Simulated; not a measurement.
# BrH₅OSi₂: single points with varied inputs

Aim: run BrH₅OSi₂ under a spread of inputs, and see what each costs and gives.

Computed with an electronic-structure code, Gaussian basis. Level: the settings change from run to run.

## 1. The molecule

The geometry comes from an earlier relaxation with PBE0-D4 in a triple-zeta def2 set; it is a stationary point, not always the lowest conformer.

9 atoms, charge 0, spin multiplicity 1.

Atoms are counted from 1 here; the program's logs count them from 0.

Bond lengths: Si1–O2 1.645 Å, Si1–H5 1.485 Å, Si1–H6 1.483 Å, Si1–H7 1.482 Å, O2–Si3 1.619 Å, Si3–Br4 2.221 Å, Si3–H8 1.477 Å, Si3–H9 1.479 Å. Angles: O2–Si1–H5 109.9°, O2–Si1–H6 110.0°, O2–Si1–H7 107.3°, H5–Si1–H6 109.6°, H5–Si1–H7 109.9°, H6–Si1–H7 110.1°, Si1–O2–Si3 145.5°, O2–Si3–Br4 110.2°, O2–Si3–H8 109.1°, O2–Si3–H9 110.5°, Br4–Si3–H8 107.8°, Br4–Si3–H9 107.0°, H8–Si3–H9 112.2°.

## 2. HSE06/cc-pVTZ-DK

This run has a point charge of 2.00 e beside it.

in.yaml reads:

```yaml
crystal:
  periodic: [false, false, false]
  atoms:
    - {symbol: Si, position_ang: [0.426874, 1.467437, 0.369219]}
    - {symbol: O, position_ang: [-0.550193, 0.161920, 0.156003]}
    - {symbol: Si, position_ang: [-0.637687, -1.368442, -0.365867]}
    - {symbol: Br, position_ang: [1.327630, -2.375619, -0.124665]}
    - {symbol: H, position_ang: [1.048857, 1.850839, -0.923434]}
    - {symbol: H, position_ang: [1.486610, 1.150616, 1.357246]}
    - {symbol: H, position_ang: [-0.420871, 2.575036, 0.868995]}
    - {symbol: H, position_ang: [-1.623817, -2.102739, 0.451836]}
    - {symbol: H, position_ang: [-0.968902, -1.405550, -1.806533]}
basis:
  gaussian: {orbitals: cc-pVTZ-DK, point_charges: [{charge: 2.00, position_ang: [4.055, 0.047, 0.346]}]}
hamiltonian: {xc: {name: HSE06}}
```

On the command line:

```bash
$ dft run in.yaml --threads 2 --pin off --events-out ev --progress --plain --max-ram 22528MiB --backend cpu
```

What it wrote:

```text
Functional definition: HSE06
  name "HSE06"
  cite "Heyd, Scuseria & Ernzerhof, J. Chem. Phys. 118, 8207 (2003) doi:10.1063/1.1564060"
  cite "Krukau, Vydrov, Izmaylov & Scuseria, J. Chem. Phys. 125, 224106 (2006) doi:10.1063/1.2404663"
  cite "Heyd & Scuseria, J. Chem. Phys. 120, 7274 (2004) doi:10.1063/1.1668634"
  cite "Ernzerhof & Perdew, J. Chem. Phys. 109, 3313 (1998) doi:10.1063/1.476928"
  cite "Perdew, Burke & Ernzerhof, Phys. Rev. Lett. 77, 3865 (1996) doi:10.1103/PhysRevLett.77.3865"
  parent pbe
  parameter a = 0.25
  parameter omega = 0.11/bohr
  # The whole range is PBE's own exchange, as in plane waves. The composition of these papers is wPBEh.
  exchange = pbe_x - a*pbe_x_sr(omega) + a*exact_x_sr(omega)
  correlation = pbe_c
1455 factors; their error is unknown
107 factors; integrals over basis functions are off by at most 7.3e-7 eV
mean field evaluation 1: about -88823.0854 eV, gradient 5.0e1 eV
mean field evaluation 2: about -88812.4586 eV, gradient 9.0e1 eV
mean field evaluation 4: about -88827.1574 eV, gradient 3.2e0 eV
mean field evaluation 8: about -88827.1832 eV, gradient 3.5e-2 eV
mean field -88827.53351035 eV, -3264.3516470407 hartree, gradient 8.2e-5 eV, S^2 0.000000; 0 other end points of the search recorded, 0 dependent functions left out
reference -88827.53355559 eV, -3264.3516487031 hartree; 38, 38 occupied and 173, 173 virtual orbitals, 1455 factors
Total energy: -88827.53355559 eV, -3264.3516487031 hartree
Relativity: scalar
```

Run time: 3.8 s. Hardware: 2 threads of AMD EPYC 7R13, shared host; peak memory 0.56 GiB.

## 3. r2SCANh/aug-cc-pVTZ

This run has D3(BJ) with three-body dispersion.

in.yaml: that of step 2 with these lines changed.

```diff
@@ -13,3 +13,4 @@
 basis:
-  gaussian: {orbitals: cc-pVTZ-DK, point_charges: [{charge: 2.00, position_ang: [4.055, 0.047, 0.346]}]}
-hamiltonian: {xc: {name: HSE06}}
+  gaussian: {orbitals: aug-cc-pVTZ}
+hamiltonian: {xc: {name: r2SCANh}, dispersion: d3bjatm}
+output: {forces: true}
```

On the command line:

```bash
$ dft run in.yaml --threads 2 --pin off --events-out ev --progress --plain --max-ram 22528MiB --backend cuda --devices 0, --max-vram 18GiB
```

What it wrote (excerpt; [...] marks lines left out):

```text
Functional definition: r2SCANh
  name "r2SCANh"
  cite "Bursch, Neugebauer, Ehlert & Grimme, J. Chem. Phys. 156, 134105 (2022) doi:10.1063/5.0086040"
  cite "Furness, Kaplan, Ning, Perdew & Sun, J. Phys. Chem. Lett. 11, 8208 (2020) doi:10.1021/acs.jpclett.0c02405"
  cite "Furness, Kaplan, Ning, Perdew & Sun, J. Phys. Chem. Lett. 11, 9248 (2020) doi:10.1021/acs.jpclett.0c03077"
  parent r2scan
[...]
1654 factors; their error is unknown
[...]
mean field -87933.23227071 eV, -3231.4866826631 hartree, gradient 1.6e-5 eV, S^2 0.000000; 0 other end points of the search recorded, 0 dependent functions left out
[...]
reference -87933.23229152 eV, -3231.4866834276 hartree; 38, 38 occupied and 282, 282 virtual orbitals, 1654 factors
Total energy: -87933.30147734 eV, -3231.4892259597 hartree
Atom 0 at     0.426874     1.467437     0.369219 Å, force     0.075246     0.125924     0.023650 eV/Å
Atom 1 at    -0.550193     0.161920     0.156003 Å, force    -0.066159     0.042424     0.039505 eV/Å
Atom 2 at    -0.637687    -1.368442    -0.365867 Å, force    -0.115733    -0.121410    -0.067772 eV/Å
Atom 3 at     1.327630    -2.375619    -0.124665 Å, force     0.085252    -0.040294     0.011578 eV/Å
Atom 4 at     1.048857     1.850839    -0.923434 Å, force    -0.003290    -0.000664     0.018499 eV/Å
Atom 5 at     1.486610     1.150616     1.357246 Å, force    -0.012075     0.010319    -0.013942 eV/Å
Atom 6 at    -0.420871     2.575036     0.868995 Å, force     0.025052    -0.013494    -0.008855 eV/Å
Atom 7 at    -1.623817    -2.102739     0.451836 Å, force     0.012086     0.003335    -0.018028 eV/Å
Atom 8 at    -0.968902    -1.405550    -1.806533 Å, force    -0.000378    -0.006140     0.015365 eV/Å
Dipole moment:    -0.152279     0.154831    -0.031569 e Å
```

It took 1.9 s on 1 × H100 (card shared with other runs) with 2 threads of AMD EPYC 7R13, shared host; peak host memory 0.93 GiB.

Largest force 0.181 eV/Å, dipole 1.05 D.

## 4. BLYP/pcseg-2

This run has charge +1, multiplicity 2, atoms shaken by 0.08 Å, density fitting with cc-pVTZ-jkfit, D3(BJ) with three-body dispersion, relativity set to none.

in.yaml reads:

```yaml
crystal:
  periodic: [false, false, false]
  atoms:
    - {symbol: Si, position_ang: [0.543339, 1.589626, 0.323934]}
    - {symbol: O, position_ang: [-0.417748, 0.183296, 0.168779]}
    - {symbol: Si, position_ang: [-0.625696, -1.365149, -0.528786]}
    - {symbol: Br, position_ang: [1.332518, -2.403078, -0.059570]}
    - {symbol: H, position_ang: [1.018539, 1.914257, -0.793160]}
    - {symbol: H, position_ang: [1.672231, 1.114811, 1.384200]}
    - {symbol: H, position_ang: [-0.430759, 2.553938, 1.036285]}
    - {symbol: H, position_ang: [-1.660352, -2.196155, 0.490902]}
    - {symbol: H, position_ang: [-0.972134, -1.270211, -1.828003]}
basis:
  gaussian: {orbitals: pcseg-2, fitting: {mean_field: cc-pVTZ-jkfit}}
total_charge: 1
magnetization: {spin_polarized: true, initial_magnetization: 1}
hamiltonian: {xc: {name: BLYP}, dispersion: d3bjatm, pseudopotentials: {relativity: none}}
output: {forces: true}
```

On the command line:

```bash
$ dft run in.yaml --threads 2 --pin off --events-out ev --progress --plain --max-ram 22528MiB --backend cpu
```

What it wrote (excerpt; [...] marks lines left out):

```text
Functional definition: BLYP
  name "BLYP"
  cite "Becke, Phys. Rev. A 38, 3098 (1988) doi:10.1103/PhysRevA.38.3098"
  cite "Lee, Yang & Parr, Phys. Rev. B 37, 785 (1988) doi:10.1103/PhysRevB.37.785"
[...]
678 factors; integrals over basis functions are off by at most 8.3e-1 eV
[...]
mean field -87925.79637096 eV, -3231.2134183873 hartree, gradient 1.9e-5 eV, S^2 0.752909; 8 other end points of the search recorded, 0 dependent functions left out
[...]
reference -87925.79678688 eV, -3231.2134336722 hartree; 38, 37 occupied and 173, 174 virtual orbitals, 678 factors
Total energy: -87926.28227217 eV, -3231.2312749276 hartree
Atom 0 at     0.543339     1.589626     0.323934 Å, force    -2.713103    -2.536308     6.971718 eV/Å
Atom 1 at    -0.417748     0.183296     0.168779 Å, force     0.520951    -0.832696    -0.540427 eV/Å
Atom 2 at    -0.625696    -1.365149    -0.528786 Å, force    -0.424952     0.390348     4.979284 eV/Å
Atom 3 at     1.332518    -2.403078    -0.059570 Å, force    -0.032013    -0.096051    -0.156718 eV/Å
Atom 4 at     1.018539     1.914257    -0.793160 Å, force     2.444675     1.874068    -5.850364 eV/Å
Atom 5 at     1.672231     1.114811     1.384200 Å, force    -0.923224     0.550140    -0.817529 eV/Å
Atom 6 at    -0.430759     2.553938     1.036285 Å, force     0.612200    -0.315949    -0.308614 eV/Å
Atom 7 at    -1.660352    -2.196155     0.490902 Å, force     1.133900     0.979094    -1.286917 eV/Å
Atom 8 at    -0.972134    -1.270211    -1.828003 Å, force    -0.618434    -0.012647    -2.990433 eV/Å
Dipole moment:    -0.292828     0.666162    -0.142573 e Å
```

Wall time 19 s (2 threads of AMD EPYC 7R13, shared host).

Largest force 7.899 eV/Å, ⟨S²⟩ 0.753.

## 5. B3LYP/def2-TZVPP

This run has density fitting with def2-universal-jkfit.

in.yaml reads:

```yaml
crystal:
  periodic: [false, false, false]
  atoms:
    - {symbol: Si, position_ang: [0.426874, 1.467437, 0.369219]}
    - {symbol: O, position_ang: [-0.550193, 0.161920, 0.156003]}
    - {symbol: Si, position_ang: [-0.637687, -1.368442, -0.365867]}
    - {symbol: Br, position_ang: [1.327630, -2.375619, -0.124665]}
    - {symbol: H, position_ang: [1.048857, 1.850839, -0.923434]}
    - {symbol: H, position_ang: [1.486610, 1.150616, 1.357246]}
    - {symbol: H, position_ang: [-0.420871, 2.575036, 0.868995]}
    - {symbol: H, position_ang: [-1.623817, -2.102739, 0.451836]}
    - {symbol: H, position_ang: [-0.968902, -1.405550, -1.806533]}
basis:
  gaussian: {orbitals: def2-TZVPP, fitting: {mean_field: def2-universal-jkfit}}
hamiltonian: {xc: {name: B3LYP}}
output: {forces: true}
```

Same command.

What it wrote (excerpt; [...] marks lines left out):

```text
Functional definition: B3LYP
  name "B3LYP"
  cite "Stephens, Devlin, Chabalowski & Frisch, J. Phys. Chem. 98, 11623 (1994) doi:10.1021/j100096a001"
  cite "Becke, Phys. Rev. A 38, 3098 (1988) doi:10.1103/PhysRevA.38.3098"
  cite "Lee, Yang & Parr, Phys. Rev. B 37, 785 (1988) doi:10.1103/PhysRevB.37.785"
  cite "Vosko, Wilk & Nusair, Can. J. Phys. 58, 1200 (1980) doi:10.1139/p80-159"
[...]
689 factors; integrals over basis functions are off by at most 1.1e0 eV
[...]
mean field -87937.14668383 eV, -3231.6305346920 hartree, gradient 1.9e-5 eV, S^2 0.000000; 0 other end points of the search recorded, 0 dependent functions left out
[...]
reference -87937.14697322 eV, -3231.6305453269 hartree; 38, 38 occupied and 195, 195 virtual orbitals, 689 factors
Total energy: -87937.14697322 eV, -3231.6305453269 hartree
Atom 0 at     0.426874     1.467437     0.369219 Å, force     0.105863     0.232538     0.053289 eV/Å
Atom 1 at    -0.550193     0.161920     0.156003 Å, force    -0.039791     0.031971     0.016105 eV/Å
Atom 2 at    -0.637687    -1.368442    -0.365867 Å, force    -0.317892    -0.116223    -0.109627 eV/Å
Atom 3 at     1.327630    -2.375619    -0.124665 Å, force     0.230650    -0.154992     0.020813 eV/Å
Atom 4 at     1.048857     1.850839    -0.923434 Å, force    -0.033928    -0.014831     0.083207 eV/Å
Atom 5 at     1.486610     1.150616     1.357246 Å, force    -0.066104     0.035058    -0.063736 eV/Å
Atom 6 at    -0.420871     2.575036     0.868995 Å, force     0.061614    -0.061254    -0.031138 eV/Å
Atom 7 at    -1.623817    -2.102739     0.451836 Å, force     0.053713     0.048133    -0.064602 eV/Å
Atom 8 at    -0.968902    -1.405550    -1.806533 Å, force     0.005875    -0.000400     0.095689 eV/Å
Dipole moment:    -0.147079     0.155637    -0.031713 e Å
```

Run time: 4 s. Hardware: 2 threads of AMD EPYC 7R13, shared host.

Largest force 0.356 eV/Å, dipole 1.04 D.

## 6. CCSD/x2c-TZVPPall

Options: the search for lower states set to full.

in.yaml: that of step 5 with these lines changed.

```diff
@@ -13,4 +13,5 @@
 basis:
-  gaussian: {orbitals: def2-TZVPP, fitting: {mean_field: def2-universal-jkfit}}
-hamiltonian: {xc: {name: B3LYP}}
-output: {forces: true}
+  gaussian: {orbitals: x2c-TZVPPall}
+hamiltonian: {xc: {name: HF}}
+correlation: {method: ccsd}
+scf: {lower_state_search: full}
```

On the command line:

```bash
$ dft run in.yaml --threads 2 --pin off --events-out ev --progress --plain --max-ram 22528MiB --backend cuda --devices 0, --max-vram 18GiB
```

What it wrote (excerpt; [...] marks lines left out):

```text
Functional definition: HF
  name "HF"
  cite "Fock, Z. Phys. 61, 126 (1930) doi:10.1007/BF01340294"
  parent pbe
[...]
1389 factors; integrals over basis functions are off by at most 1.2e-3 eV
[...]
mean field -88751.32363674 eV, -3261.5509858422 hartree, gradient 6.7e-6 eV, S^2 0.000000; 0 other end points of the search recorded, 0 dependent functions left out
20 core orbitals not correlated: weight in the atoms' cores, before any rotation towards them, 1.000 or more for the frozen orbitals, at most 0.000 for the correlated occupied ones
reference -88751.32363674 eV, -3261.5509858422 hartree; 18, 18 occupied and 195, 195 virtual orbitals, 1389 factors
second order -20.66505206 eV of doubles, -0.00000000 eV of singles
cycle   1  -21.09581630 eV  change   -4.3e-1 eV  update   9.7e-2
[...]
cycle   8  -21.73430001 eV  change   -2.6e-6 eV  update   3.1e-5
Total energy: -88773.05793675 eV, -3262.3497066357 hartree
Relativity: scalar
```

It took 2.5 s on 1 × H100 (card shared with other runs) with 2 threads of AMD EPYC 7R13, shared host; peak host memory 0.78 GiB.

T1 0.009.

(Part 1 of 2 ends here.)
